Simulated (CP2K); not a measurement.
Crystal: ZrB.

```
Zr B
1.0
     3.28805    0.00000    0.00000
     1.64402    2.84753    0.00000
     1.64402    0.94918    2.68468
Zr B
1 1
Direct
  0.00000 0.00000 0.00000
  0.50000 0.50000 0.50000
```

Base run:

```yaml
Program: CP2K 2026.2
Functional: PBE
Potentials_or_basis: POTENTIAL_UZH Zr GTH-PBE-q12, B GTH-PBE-q3; TZVP-MOLOPT-PBE-GTH basis
Density_cutoff: 6123 eV
k_mesh: 10 × 10 × 10
Occupations: fermi-dirac, width 0.05 eV
Spin: no spin polarisation
```

Its results: band gap on the k mesh none (metal or under the smearing width); pressure 36.5 GPa.

Task: The run is repeated on the same cell with these changes: functional from PBE to PBEsol. What comes out?

Result: Band gap on the k mesh none (metal or under the smearing width); pressure 31.9 GPa.

PBEsol binds more tightly than PBE, so the same cell stands under less pressure.

Caveats: the pressure on the cell as given is tens of GPa; the basis of atomic orbitals isn't converged, which shifts pressures, moduli and gaps; the potentials were made for another functional, which shifts forces and pressure (some runs).

Wall times with 2 atoms in the input: PBEsol band structure, 3.2 min; PBE band structure, 3.8 min. They ran on one thread of Intel Xeon Platinum 8259CL (Skylake/Cascade Lake). Launch command: `OMP_NUM_THREADS=1 cp2k.psmp -i zrb_bands.inp -o zrb_bands.out`. This isn't a like-for-like benchmark. The hosts were shared with other jobs, which can slow a run.
